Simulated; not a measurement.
# An interface of Si2Ni on Si, part 2 of 2

The task, for Si: build the interface, and read its line-up and energy.

DFT PBE, scalar-relativistic, plane waves, PAW. Earlier steps stand in the parts before.

## 4. The substrate alone at its places in the stack

The COD entry's cell or inner coordinates are ideal or old and differ from later refinements, so a difference from it is no clean test against experiment.

input.yaml reads:

```yaml
crystal:
  lattice:
    - [3.8677060746, 0.0, 0.0]
    - [0.0, 3.8677060746, 0.0]
    - [0.0, 0.0, 30.8914889928]
  atoms:
    - { symbol: Si, position: [0.0, 0.5, 0.2438947198] }
    - { symbol: Si, position: [0.0, 0.0, 0.2882296671] }
    - { symbol: Si, position: [0.5, 0.0, 0.3324881813] }
    - { symbol: Si, position: [0.5, 0.5, 0.3764297025] }
    - { symbol: Si, position: [0.0, 0.5, 0.4215176647] }
    - { symbol: Si, position: [0.0, 0.0, 0.463404327] }
basis:
  ecutwfc: 420
kpoints:
  mp_grid: { grid: [9, 9, 1] }
hamiltonian:
  xc: pbe
scf:
  occupations: { method: gaussian, width: 0.1 }
output:
  forces: true
  stress: true
  eigenvalues: true
  write_density: true
  write_potential: true
  elf: true
  volumetric_format: npy
efield:
  axis: 3
  dipole_correction: true
  ramp_width: 0.04
```

On the command line:

```bash
$ dft run input.yaml --threads 4 --pin off --max-ram 10240MiB --backend cpu --events-out ev --progress --plain --runs-dir out
```

Output, cut to the lines that bear on the results:

```text
Warning: RAYON_NUM_THREADS=4 ignored (pool sized by the plan → 4); use --threads N
[...]
Pseudopotentials: kind: paw
Pseudopotential: Si, paw, valence charge 4, recommended cutoff 420 eV (normal), Si.paw
Functional definition: PBE
[...]
Crystal: 6 atoms, lattice volume = 462.110 Å³
Basis set: ecut = 420 eV, 9111 PW (Γ), exchange–correlation on 54×54×432 points (8 copies of the dense FFT grid, shifted against one another)
Bands: 18, of which v1, the nominal top of the filled ones, is band 12 counted from 1 (11 counted from 0)
Symmetry: 4 space group operations
Space group: Pmm2 (ITA 25), of the structure as read, at distance tolerance 7.7e-5 Å
k-points: 25 of 81
[...]
SCF iter   1: F=—  HF=-3810.950370 eV  |F-HF|=—  |Δ(HF+E_count)|=         —  Δρ=1.38e-3  dr2=1.82e-2  ethr=1.77e-3  p=0.004 e·Å  D=1.76e-3 V/Å  ΔV_dip=-0.05 eV  dr2_dipole=5.79e-4  V_vac-E_F(+/−)=5.32/5.38 eV  ⟨swp⟩=9.7  Hψ=3574  notcnv=0
[...]
Work function:   Φ+ = 5.2975 eV   Φ− = 5.3666 eV
Levels:          The Fermi level and band energies are counted from a zero that moves with the ramp; work functions are not
[...]
--- Forces (eV/Å), atoms counted from 1 ---
  atom   1  Si     0.00000000     0.00000000     0.14898228
  atom   2  Si     0.00000000     0.00000000    -0.17188962
  atom   3  Si     0.00000000     0.00000000    -0.00094468
  atom   4  Si     0.00000000     0.00000000     0.11117028
  atom   5  Si     0.00000000     0.00000000    -0.36131875
  atom   6  Si     0.00000000     0.00000000     0.27398339
[...]
--- Stress (GPa, compression-positive) ---
       -1.155760       0.000000       0.000000
        0.000000      -0.009136       0.000000
        0.000000       0.000000       0.032029
  P = ⅓ Tr σ = -0.3776 GPa (-3.776 kbar)
--- Band table (eV; the first three rows and the last of 25) ---
  k-point 0: bands = ["-13.6241", "-12.4610", "-10.6940", "-8.3683", "-5.7695", "-4.6920", "-4.5966", "-3.7790", "-3.4817", "-3.1360", "-2.7011", "-1.8964", "-1.1194", "-1.0585", "-0.6969", "-0.0970", "0.2581", "0.3646"]
[...]
```

Wall time 31 s (4 threads of Intel Xeon at 2.50GHz (Skylake/Cascade Lake), shared host); peak memory 0.77 GiB.

Read from this run: work function 5.30 eV (top face), 5.37 eV (bottom face); dipole along +c 0.006 e·Å per cell.

## 5. The film alone at its places in the stack

input.yaml reads:

```yaml
crystal:
  lattice:
    - [3.8677060746, 0.0, 0.0]
    - [0.0, 3.8677060746, 0.0]
    - [0.0, 0.0, 30.8914889928]
  atoms:
    - { symbol: Si, position: [0.5, 0.5, 0.5372641744] }
    - { symbol: Si, position: [0.0, 0.0, 0.5385905178] }
    - { symbol: Ni, position: [0.5, 0.0, 0.5824640746] }
    - { symbol: Si, position: [0.0, 0.0, 0.6272721567] }
    - { symbol: Si, position: [0.5, 0.5, 0.6251570457] }
    - { symbol: Ni, position: [0.0, 0.5, 0.6677437708] }
    - { symbol: Si, position: [0.5, 0.5, 0.713781379] }
    - { symbol: Si, position: [0.0, 0.0, 0.71439928] }
    - { symbol: Ni, position: [0.5, 0.0, 0.7503901845] }
basis:
  ecutwfc: 420
kpoints:
  mp_grid: { grid: [9, 9, 1] }
hamiltonian:
  xc: pbe
scf:
  occupations: { method: gaussian, width: 0.1 }
output:
  forces: true
  stress: true
  eigenvalues: true
  write_density: true
  write_potential: true
  elf: true
  volumetric_format: npy
efield:
  axis: 3
  dipole_correction: true
  ramp_width: 0.04
```

On the command line:

```bash
$ dft run input.yaml --threads 4 --pin off --max-ram 10240MiB --backend cpu --events-out ev --progress --plain --runs-dir out
```

Output, cut to the lines that bear on the results:

```text
Warning: RAYON_NUM_THREADS=4 ignored (pool sized by the plan → 4); use --threads N
[...]
[... 4 set-up lines as earlier in the session ...]
[...]
Crystal: 9 atoms, lattice volume = 462.110 Å³
Basis set: ecut = 420 eV, 9111 PW (Γ), exchange–correlation on 54×54×432 points (8 copies of the dense FFT grid, shifted against one another)
Bands: 48, of which v1, the nominal top of the filled ones, is band 39 counted from 1 (38 counted from 0)
[... 2 set-up lines as earlier in the session ...]
k-points: 25 of 81
[...]
SCF iter   1: F=—  HF=-21334.287830 eV  |F-HF|=—  |Δ(HF+E_count)|=         —  Δρ=4.41e-3  dr2=7.09e-1  ethr=1.77e-3  p=0.056 e·Å  D=2.20e-2 V/Å  ΔV_dip=-0.68 eV  dr2_dipole=1.98e-1  V_vac-E_F(+/−)=3.88/4.56 eV  ⟨swp⟩=12.4  Hψ=6769  notcnv=0  defer=6
[...]
WARN: The output density's exchange-correlation potential varies sharply where the density is thin. Do not read a vacuum level from v_tot or v_xc, or from such a field of the output density. On a cell that repeats whose density bears no net charge and no dipole along the vacuum's axis use [...]
SCF converged after 10 iterations
Free energy (F): -21334.262762 eV
[...]
E sigma→0 (E₀):  -21334.254363 eV
Entropy (-TS):   -0.016798 eV (-1.866 meV/atom)
Fermi energy:    0.004063 eV
Dipole field:    D = 0.017546 V/Å  (p = 0.044810 e·Å, saw-weighted, corrected)
Work function:   Φ+ = 4.1742 eV   Φ− = 4.7162 eV
Levels:          The Fermi level and band energies are counted from a zero that moves with the ramp; work functions are not
[...]
--- Forces (eV/Å), atoms counted from 1 ---
  atom   1  Si     0.00000000     0.00000000    -0.10913359
  atom   2  Si     0.00000000     0.00000000    -0.18116565
  atom   3  Ni     0.00000000     0.00000000     0.66284598
  atom   4  Si     0.00000000     0.00000000    -0.48892360
  atom   5  Si     0.00000000     0.00000000    -0.00942318
  atom   6  Ni     0.00000000     0.00000000    -0.03623672
  atom   7  Si     0.00000000     0.00000000     0.12170186
  atom   8  Si     0.00000000     0.00000000     0.01641969
[...]
--- Stress (GPa, compression-positive) ---
       -1.123359       0.000000       0.000000
        0.000000      -0.989913       0.000000
        0.000000       0.000000       0.103542
  P = ⅓ Tr σ = -0.6699 GPa (-6.699 kbar)
--- Band table (eV; the first three rows and the last of 25) ---
[...]
```

Wall time 78 s (4 threads of Intel Xeon at 2.50GHz (Skylake/Cascade Lake), shared host); peak memory 1 GiB.

From the log: work function 4.17 eV (top face), 4.72 eV (bottom face); dipole along +c 0.045 e·Å per cell.

## 6. Line-up and energies

```csv
quantity,value
distance across the interface,2.28 Å
slope of the mean potential in base and film,"-0.111, +0.010 eV/Å"
"excess energy, interface and two free faces",5.54 J/m²
"work of separation, rigid parts",1.82 J/m²
```

## 7. Outcome

The summary covers parts 1 to 2.

```
                                                      quantity      value
excess energy, interface and two free faces (shift (0.5, 0.5))  5.54 J/m²
            work of separation, rigid parts (shift (0.5, 0.5))  1.82 J/m²
```

What this shows: One of the two crystals has no gap at this level and strain. Whether it is a true metal or a gap closed by the functional was not tested, so no barrier is read. The running mean of the potential is not flat in the middle of the layers, so no offset or barrier is read from so thin a stack. Against the base's bulk and the strained film's bulk the cell costs 5.54 J/m² for the interface and two free faces. Pulling the frozen parts apart takes 1.82 J/m². Spin polarisation is off in the runs that give these values; a magnetic solution could lie lower.
